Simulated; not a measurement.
**CsH: the cell at several levels of theory**

How does the equilibrium cell of CsH, database structure depend on the functional? It is relaxed with PBE, r2SCAN, PBEsol, LDA and HSE06.

Code: an electronic-structure code. PAW datasets, plane waves, zero pressure. Spin-unpolarised throughout; all numbers are computed.

## 1. Starting point

Space group Fm-3m (No. 225), cubic; conventional cell a = 6.383 Å, 32.50 Å³ an atom. Around Cs lie 6 H at 3.19 Å; around H lie 6 Cs at 3.19 Å.

Coordinates:

```cif
data_structure
_symmetry_space_group_name_H-M 'Fm-3m'
_symmetry_Int_Tables_number 225
_cell_length_a 6.3825
_cell_length_b 6.3825
_cell_length_c 6.3825
_cell_angle_alpha 90.000
_cell_angle_beta 90.000
_cell_angle_gamma 90.000
_cell_volume 260.00
loop_
_atom_site_label
_atom_site_type_symbol
_atom_site_symmetry_multiplicity
_atom_site_Wyckoff_symbol
_atom_site_fract_x
_atom_site_fract_y
_atom_site_fract_z
_atom_site_occupancy
Cs1 Cs 4 a 0.00000 0.00000 0.00000 1
H1 H 4 b 0.50000 0.00000 0.00000 1
```

## 2. Relaxation with PBE

input.yaml reads:

```yaml
crystal:
  lattice:
    - [0.0, 3.19125442, 3.19125442]
    - [3.19125442, 0.0, 3.19125442]
    - [3.19125442, 3.19125442, 0.0]
  atoms:
    - { symbol: Cs, position: [0.0, 0.0, 0.0] }
    - { symbol: H, position: [0.5, 0.5, 0.5] }
kpoints:
  mp_grid: { grid: [6, 6, 6] }
hamiltonian:
  xc: pbe
scf:
  occupations: { method: fermi_dirac, width: 0.02 }
relax:
  f_tol: 0.005
  cell: {}
output:
  write_density: true
  write_potential: true
  elf: true
  volumetric_format: npy
```

On the command line:

```console
$ dft run input.yaml --threads 2 --pin off --max-ram 20275MiB --backend cpu --events-out ev --progress --plain --runs-dir out
```

Log:

```text
Engine: dft, x86_64-unknown-linux-gnu
Pseudopotentials: kind: paw
Pseudopotential: Cs, paw, valence charge 9, recommended cutoff 420 eV (normal), Cs.paw
Pseudopotential: H, paw, valence charge 1, recommended cutoff 420 eV (normal), H.paw
Functional definition: PBE
  parameter kappa = 0.804
  parameter beta = 0.06672455060314922
  exchange = pbe_x(kappa = kappa, mu = beta*pi^2/3)
  correlation = pbe_c(beta = beta)
Crystal: 2 atoms, lattice volume = 65.000 Å³
Basis set: ecut = 420 eV, 1243 PW (Γ), exchange–correlation on 64×64×64 points (8 copies of the dense FFT grid, shifted against one another)
Bands: 9, of which v1, the nominal top of the filled ones, is band 5 counted from 1 (4 counted from 0)
Symmetry: 48 space group operations
Space group: Fm-3m (ITA 225), of the structure as read, at distance tolerance 4.0e-5 Å
k-points: 16 of 216
Non-local potential: Cs, projectors of the file, l = 0: 3, l = 1: 2, l = 2: 2, l = 3: 2
Non-local potential: H, projectors of the file, l = 0: 2, l = 1: 1
PAW form: soft (Blöchl's): semilocal exchange-correlation on the pseudo side does not see the compensation charge
PAW one-centre angular grid: Cs, 194 points (default); XC on 64 Gauss nodes
PAW one-centre angular grid: H, 110 points (default); XC on 64 Gauss nodes
Initial density: superposition of atomic densities (neutral atoms: chi_scale 0, normalization atom), corrected by the library's trained network
Initial wavefunctions: pseudopotential atomic-orbital guess
Functional: x = pbe(κ = 0.804, μ = 0.2195149727645171), c = pbe(β = 0.06672455060314922)
SCF iter   1: F=—  HF=-5686.955943 eV  |F-HF|=—  |Δ(HF+E_count)|=         —  Δρ=4.14e-4  dr2=1.73e-4  ethr=1.77e-3  ⟨swp⟩=6.8  Hψ=1239  notcnv=0
preconditioner: auto → none  [insulator: Δε(μ)=2.337 eV  Ē_g=11.463 eV  σ=0.020 eV  W_gap=1.00  n_scr=14 (ndim 8)  ℏωp=13.0 eV  f_vac=0.018  D(μ)=0.00/eV (n_scr^D=0)  ε∞_Penn≈2.3]
SCF iter   2: F=—  HF=-5686.956244 eV  |F-HF|=—  |Δ(HF+E_count)|=   3.02e-4  Δρ=1.91e-4  dr2=1.75e-5  ethr=1.73e-6  ⟨swp⟩=2.0  Hψ=367  notcnv=0
SCF iter   3: F=—  HF=-5686.956268 eV  |F-HF|=—  |Δ(HF+E_count)|=   2.38e-5  Δρ=9.12e-5  dr2=3.44e-6  ethr=1.75e-7  ⟨swp⟩=1.9  Hψ=175  notcnv=0
SCF iter   4: F=—  HF=-5686.956290 eV  |F-HF|=—  |Δ(HF+E_count)|=   2.20e-5  Δρ=2.29e-5  dr2=4.58e-7  ethr=3.44e-8  ⟨swp⟩=2.0  Hψ=209  notcnv=0
SCF iter   5: F=—  HF=-5686.956290 eV  |F-HF|=—  |Δ(HF+E_count)|=   5.88e-8  Δρ=1.52e-5  dr2=1.91e-7  ethr=4.58e-9  ⟨swp⟩=1.3  Hψ=165  notcnv=0
SCF iter   6: F=-5686.956290 eV  HF=-5686.956290 eV  |F-HF|=7.60e-9  |Δ(HF+E_count)|=   4.81e-8  Δρ=4.42e-6  dr2=1.65e-8  ethr=1.00e-9  ⟨swp⟩=7.7  Hψ=674  notcnv=0
SCF 1 converged in 6 iterations: F = -5686.956290 eV  dr2 = 1.65e-8
relax step   1: F+E_penalty+E_count = -5686.95629014 eV  Δ(F+E_penalty+E_count) = +0.000e0 eV  max|allowed force component| = 1.003e-30 eV/Å  Δτ_max = 0.0000 Å  P = +0.233 GPa  Ω = 65.000 Å³  (6 SCF iters, dr2 threshold 1.00e-7 eV, accepted)
Crystal: 2 atoms, lattice volume = 65.752 Å³
Initial density: handed on by an earlier stage of this run
Initial wavefunctions: those handed on with the density
iter 1 solved again at ethr=2.58e-6 eV; its pass at ethr=3.10e-3 eV (dr2=2.58e-4 eV) is discarded
SCF iter   1: F=—  HF=-5686.957081 eV  |F-HF|=—  |Δ(HF+E_count)|=         —  Δρ=5.04e-4  dr2=2.84e-4  ethr=2.58e-6  ⟨swp⟩=2.0  Hψ=1329  notcnv=0
preconditioner: auto → none  [insulator: Δε(μ)=2.331 eV  Ē_g=11.454 eV  σ=0.020 eV  W_gap=1.00  n_scr=14 (ndim 8)  ℏωp=13.0 eV  f_vac=0.024  D(μ)=0.00/eV (n_scr^D=0)  ε∞_Penn≈2.3]
SCF iter   2: F=—  HF=-5686.956990 eV  |F-HF|=—  |Δ(HF+E_count)|=   9.19e-5  Δρ=5.96e-5  dr2=3.98e-6  ethr=2.58e-6  ⟨swp⟩=2.0  Hψ=161  notcnv=0
SCF iter   3: F=—  HF=-5686.956994 eV  |F-HF|=—  |Δ(HF+E_count)|=   4.11e-6  Δρ=3.38e-5  dr2=7.30e-7  ethr=1.36e-9  ⟨swp⟩=9.0  Hψ=779  notcnv=0
SCF iter   4: F=-5686.956996 eV  HF=-5686.956996 eV  |F-HF|=2.13e-8  |Δ(HF+E_count)|=   1.86e-6  Δρ=4.13e-6  dr2=1.69e-8  ethr=1.36e-9  ⟨swp⟩=8.9  Hψ=776  notcnv=0
SCF 2 converged in 4 iterations: F = -5686.956996 eV  dr2 = 1.69e-8
relax step   2: F+E_penalty+E_count = -5686.95699560 eV  Δ(F+E_penalty+E_count) = -7.055e-4 eV  max|allowed force component| = 2.564e-30 eV/Å  Δτ_max = 0.0000 Å  P = +0.120 GPa  Ω = 65.752 Å³  energy of the carried Pulay correction = -1.221e-4 eV  (4 SCF iters, dr2 threshold 1.36e-7 eV, accepted)
Crystal: 2 atoms, lattice volume = 66.567 Å³
Basis set: ecut = 420 eV, 1291 PW (Γ), exchange–correlation on 64×64×64 points (8 copies of the dense FFT grid, shifted against one another)
iter 1 solved again at ethr=2.94e-6 eV; its pass at ethr=3.10e-3 eV (dr2=2.94e-4 eV) is discarded
SCF iter   1: F=—  HF=-5686.957273 eV  |F-HF|=—  |Δ(HF+E_count)|=         —  Δρ=5.34e-4  dr2=3.24e-4  ethr=2.94e-6  ⟨swp⟩=2.0  Hψ=1335  notcnv=0
preconditioner: auto → none  [insulator: Δε(μ)=2.342 eV  Ē_g=11.440 eV  σ=0.020 eV  W_gap=1.00  n_scr=14 (ndim 8)  ℏωp=12.9 eV  f_vac=0.026  D(μ)=0.00/eV (n_scr^D=0)  ε∞_Penn≈2.3]
SCF iter   2: F=—  HF=-5686.957171 eV  |F-HF|=—  |Δ(HF+E_count)|=   1.02e-4  Δρ=6.47e-5  dr2=4.75e-6  ethr=2.94e-6  ⟨swp⟩=2.0  Hψ=160  notcnv=0
SCF iter   3: F=—  HF=-5686.957176 eV  |F-HF|=—  |Δ(HF+E_count)|=   4.86e-6  Δρ=3.67e-5  dr2=8.95e-7  ethr=4.75e-8  ⟨swp⟩=2.9  Hψ=220  notcnv=0
SCF iter   4: F=-5686.957178 eV  HF=-5686.957178 eV  |F-HF|=2.43e-8  |Δ(HF+E_count)|=   2.34e-6  Δρ=4.60e-6  dr2=2.21e-8  ethr=3.60e-10  ⟨swp⟩=6.3  Hψ=806  notcnv=0
SCF 3 converged in 4 iterations: F = -5686.957178 eV  dr2 = 2.21e-8
relax step   3: F+E_penalty+E_count = -5686.95717811 eV  Δ(F+E_penalty+E_count) = -1.825e-4 eV  max|allowed force component| = 3.205e-30 eV/Å  Δτ_max = 0.0000 Å  P = +0.004 GPa  Ω = 66.567 Å³  energy of the carried Pulay correction = -2.528e-4 eV  (4 SCF iters, dr2 threshold 3.60e-8 eV, accepted)
Initial wavefunctions: pseudopotential atomic-orbital guess (no wavefunctions were taken with the density)
iter 1 solved again at ethr=2.53e-7 eV; its pass at ethr=3.10e-3 eV (dr2=2.53e-5 eV) is discarded
SCF iter   1: F=—  HF=-5686.957158 eV  |F-HF|=—  |Δ(HF+E_count)|=         —  Δρ=7.95e-5  dr2=1.79e-7  ethr=2.53e-7  ⟨swp⟩=3.3  Hψ=1674  notcnv=0
preconditioner: auto → none  [insulator: Δε(μ)=2.359 eV  Ē_g=11.435 eV  σ=0.020 eV  W_gap=1.00  n_scr=14 (ndim 8)  ℏωp=12.9 eV  f_vac=0.024  D(μ)=0.00/eV (n_scr^D=0)  ε∞_Penn≈2.3]
SCF iter   2: F=—  HF=-5686.957367 eV  |F-HF|=—  |Δ(HF+E_count)|=   2.10e-4  Δρ=3.94e-5  dr2=3.69e-8  ethr=1.79e-9  ⟨swp⟩=2.0  Hψ=205  notcnv=0
SCF iter   3: F=—  HF=-5686.957433 eV  |F-HF|=—  |Δ(HF+E_count)|=   6.58e-5  Δρ=9.02e-6  dr2=2.82e-9  ethr=3.69e-10  ⟨swp⟩=2.0  Hψ=205  notcnv=0
SCF iter   4: F=—  HF=-5686.957437 eV  |F-HF|=—  |Δ(HF+E_count)|=   3.40e-6  Δρ=5.72e-7  dr2=6.30e-11  ethr=2.82e-11  ⟨swp⟩=2.1  Hψ=209  notcnv=0
SCF iter   5: F=-5686.957437 eV  HF=-5686.957437 eV  |F-HF|=1.73e-11  |Δ(HF+E_count)|=   1.19e-8  Δρ=6.21e-8  dr2=3.82e-12  ethr=1.00e-12  ⟨swp⟩=5.9  Hψ=573  notcnv=0
SCF 4 converged in 5 iterations: F = -5686.957437 eV  dr2 = 3.82e-12
relax step   4: F+E_penalty+E_count = -5686.95743669 eV  Δ(F+E_penalty+E_count) = -2.586e-4 eV  max|allowed force component| = 2.301e-30 eV/Å  Δτ_max = 0.0000 Å  P = +0.007 GPa  Ω = 66.567 Å³  stress off target by 7.10e-3 GPa  SCF on the basis re-selected at this cell (its energy is not comparable with the rows above)  (5 SCF iters)
basis re-selected at this cell: Δ(F+E_penalty+E_count) = -2.586e-4 eV, ΔP = +0.003 GPa vs the last step (what re-selecting the basis moved, of the pressure what is left beyond the Pulay correction that the steps carried, after the strain that the cell walked since its last selection, with what the two solves' SCF thresholds leave and, on support functions, any second-order correction that the steps lacked; it is no measure of the basis error at this ecutwfc). This SCF's stress stands 7.10e-3 GPa from its target on what of the cell is left free (relax.cell.stress_tol is 5.00e-2 GPa) and its largest allowed force component is 2.30e-30 eV/Å (relax.f_tol is 5.00e-3 eV/Å): within both
SCF converged after 5 iterations
Free energy (F): -5686.957437 eV
Harris-Foulkes:  -5686.957437 eV  (|F-HF|=1.73e-11)
Internal energy: -5686.957437 eV  (E = F + TS)
E sigma→0 (E₀):  -5686.957437 eV
Fermi energy:    4.254444 eV
--- Per-component energies (eV) ---
  E_band       = -62.408575
  E_kinetic    = 155.210498
  E_local      = -271.092546  (includes V_loc(G=0)·N_el)
  E_nonlocal   = 31.388290
  E_hartree    = 90.717438
  E_xc         = -183.365791
  E_vxc        = -138.116764  (∫ρ·V_xc dr)
  E_paw        = -5067.114910  (= ΣΔE_a)
  E_vpaw       = -21.231880  (= ΣTr[D̂ρ^β])
  E_aug_tail   = -0.001073  (compensation charges beyond the density's cutoff)
  E_ewald      = -442.699341
  E_smearing   = -0.000000  (= −TS)
  E_closure    = 0.000000  (closes the sum)
  Σ components = -5686.957437   (vs F -5686.957437, Δ=0.00e0)
--- Forces (eV/Å), atoms counted from 1 ---
  atom   1  Cs    -0.00000000     0.00000000     0.00000000
  atom   2  H      0.00000000    -0.00000000     0.00000000
  max |Σ_I F_I| component: 3.81e-30 eV/Å
--- Stress (GPa, compression-positive) ---
        0.007096      -0.000000      -0.000000
       -0.000000       0.007096       0.000000
       -0.000000       0.000000       0.007096
  P = ⅓ Tr σ = 0.0071 GPa (0.071 kbar)
--- Band table (eV; the first three rows and the last of 16) ---
  k-point 0: bands = ["-18.3315", "-4.8240", "-4.8240", "-4.8240", "1.4410", "8.3126", "8.3126", "8.3126", "8.8721"]
  k-point 1: bands = ["-18.3145", "-5.0372", "-4.8458", "-4.8458", "1.8223", "7.4591", "8.4475", "8.4475", "8.7355"]
  k-point 2: bands = ["-18.2800", "-5.4169", "-4.8886", "-4.8886", "2.6099", "6.0878", "8.1140", "8.1140", "9.3387"]
  k-point 15: bands = ["-18.2404", "-5.3813", "-5.1798", "-5.1019", "2.3005", "6.7955", "7.9053", "8.6782", "11.2368"]
--- Relaxed structure (3 steps of the walk, 3 accepted, 1 SCFs on fresh bases) ---
  F+E_penalty+E_count = -5686.95743669 eV   max|allowed force component| = 2.301e-30 eV/Å   (the final SCF, on the basis selected at the relaxed cell)
  cell:  # Å, volume = 66.5674 Å³
    - [2.3406865276114116e-34, 3.2166998731488077, 3.2166998731488077]
    - [3.2166998731488077, 1.7674571739106576e-34, 3.2166998731488077]
    - [3.2166998731488077, 3.2166998731488077, -1.2101508578127024e-34]
  atoms:
    - { symbol: Cs, position: [4.321957834437961e-37, -1.5716210286713532e-37, -1.5716210312556746e-36] }
    - { symbol: H, position: [0.49999999999999994, 0.49999999999999994, 0.49999999999999994] }
```

It took 1.4 s on 2 threads of AMD EPYC 7R13 (Zen 3), shared host; peak memory 0.53 GiB.

The path of the relaxation:

```csv
step,energy change (meV/atom),largest force (eV/Å),pressure (GPa),volume (Å³/atom)
1,0.0,0.0000,0.23,32.500
2,-0.4,0.0000,0.12,32.876
3,-0.4,0.0000,0.00,33.284
4,-0.6,0.0000,0.01,33.284
```

Step 4 solves the same cell on a plane-wave basis chosen anew, so the energy can jump there without a move.

The table lists every geometry solved, with passes on a fresh basis, whose energies don't compare exactly with the rows above.

|  | before | after | change |
| --- | --- | --- | --- |
| a (Å) | 6.383 | 6.433 | +0.80 % |
| volume (Å³/atom) | 32.500 | 33.284 | +2.41 % |
| shortest distance (Å) | 3.191 | 3.217 | +0.80 % |
| space group | Fm-3m | Fm-3m | same |

The maps below are laid out on this run's own conventional cell (a, b, c = 6.433, 6.433, 6.433 Å).

Density in a lattice plane of the grid's cell (edges 6.43 and 6.43 Å, at 0.000 of the third edge), which holds Cs and H.

Ten even steps from ' ' (-0.06 e/Å³) to '@' (1.42 e/Å³):
```
--++####--..      ..::==**==::..      ..--####++
######==::..      ....::::::....      ..::==####
++++==::..            ......            ..::==++
::::....                                  ....::
..                      ..                      
                  ....::::::....                
....            ..::==++++++==::..            ..
::::....      ..::==##########==::..      ....::
**==::..      ..--####++--++####--..      ..::==
@@##--....  ..::==##**::  ::**##==::..  ....--##
**==::..      ..--####++--++####--..      ..::==
::::....      ..::==##########==::..      ....::
....            ..::==++++++==::..            ..
                  ....::::::....                
..                      ..                      
::::....                                  ....::
++++==::..            ......            ..::==++
######==::..      ....::::::....      ..::==####
--++####--..      ..::==**==::..      ..--####++
  ::**##==::..  ....--##@@##--....  ..::==##**::
```
Columns run along the first of these edges and rows up along the second, over one cell in 24 and 20 even steps from the bottom left corner. Atoms in the plane (fractional): Cs at (0.00, 0.00), Cs at (0.50, 0.50), H at (0.00, 0.50), H at (0.50, 0.00).

ELF in the same plane.

Ten even steps from '0' (0.01) to '9' (1.00):
```
137885115999999951158873
778874004999999940047887
888752002577877520025788
665420000011111000002456
110000000001110000000001
111000002456665420000011
877520025788888752002577
999940047887778874004999
999951158873137885115999
999951158850005885115999
999951158873137885115999
999940047887778874004999
877520025788888752002577
111000002456665420000011
110000000001110000000001
665420000011111000002456
888752002577877520025788
778874004999999940047887
137885115999999951158873
005885115999999951158850
```
Columns run along the first of these edges and rows up along the second, over one cell in 24 and 20 even steps from the bottom left corner. Atoms in the plane (fractional): Cs at (0.00, 0.00), Cs at (0.50, 0.50), H at (0.00, 0.50), H at (0.50, 0.00).

Both are smooth fields of the valence electrons: close to the nuclei they are not physical.

The highest ELF values outside the cores: 1.00 at H.

## 3. r2SCAN: cell and atoms

It starts from the cell of step 2.

input.yaml reads:

```yaml
crystal:
  lattice:
    - [0.0, 3.2166998731, 3.2166998731]
    - [3.2166998731, 0.0, 3.2166998731]
    - [3.2166998731, 3.2166998731, 0.0]
  atoms:
    - { symbol: Cs, position: [0.0, 0.0, 0.0] }
    - { symbol: H, position: [0.5, 0.5, 0.5] }
kpoints:
  mp_grid: { grid: [6, 6, 6] }
hamiltonian:
  xc: r2scan
scf:
  occupations: { method: fermi_dirac, width: 0.02 }
relax:
  f_tol: 0.005
  cell: {}
```

On the command line:

```console
$ dft run input.yaml --threads 2 --pin off --max-ram 20275MiB --backend cpu --events-out ev --progress --plain --runs-dir out
```

Log (excerpt; [...] marks lines left out):

```text
[...]
[... 1 set-up line as earlier in the session ...]
Pseudopotential: Cs, paw, valence charge 9, recommended cutoff 500 eV (meta_gga), Cs.paw
Pseudopotential: H, paw, valence charge 1, recommended cutoff 500 eV (meta_gga), H.paw
Functional definition: r2SCAN
[...]
Crystal: 2 atoms, lattice volume = 66.567 Å³
Basis set: ecut = 500 eV, 1687 PW (Γ), exchange–correlation on 144×144×144 points (64 copies of the dense FFT grid, shifted against one another)
[...]
  cell:  # Å, volume = 64.8744 Å³
    - [2.3247634900086124e-34, 3.1891955898634086, 3.1891955898634086]
    - [3.1891955898634086, -7.802288425371372e-35, 3.1891955898634086]
    - [3.1891955898634086, 3.1891955898634086, 6.528445417147474e-35]
  atoms:
    - { symbol: Cs, position: [-6.236755384514716e-37, 7.016349807526586e-37, 7.0163498074358306e-37] }
    - { symbol: H, position: [0.5, 0.5, 0.5] }
```

Run time: 3.7 s. Hardware: 2 threads of AMD EPYC 7R13 (Zen 3), shared host; peak memory 0.71 GiB.

Ionic steps:

```csv
step,energy change (meV/atom),largest force (eV/Å),pressure (GPa),volume (Å³/atom)
1,0.0,0.0000,-0.23,33.284
2,-0.4,0.0000,-0.13,32.898
3,-0.6,0.0000,0.00,32.437
4,-0.6,0.0000,0.00,32.437
```

The table lists every geometry solved, with passes on a fresh basis, whose energies don't compare exactly with the rows above.

|  | before | after | change |
| --- | --- | --- | --- |
| a (Å) | 6.433 | 6.378 | -0.86 % |
| volume (Å³/atom) | 33.284 | 32.437 | -2.54 % |
| shortest distance (Å) | 3.217 | 3.189 | -0.86 % |
| space group | Fm-3m | Fm-3m | same |

[end of part 1 of 3]
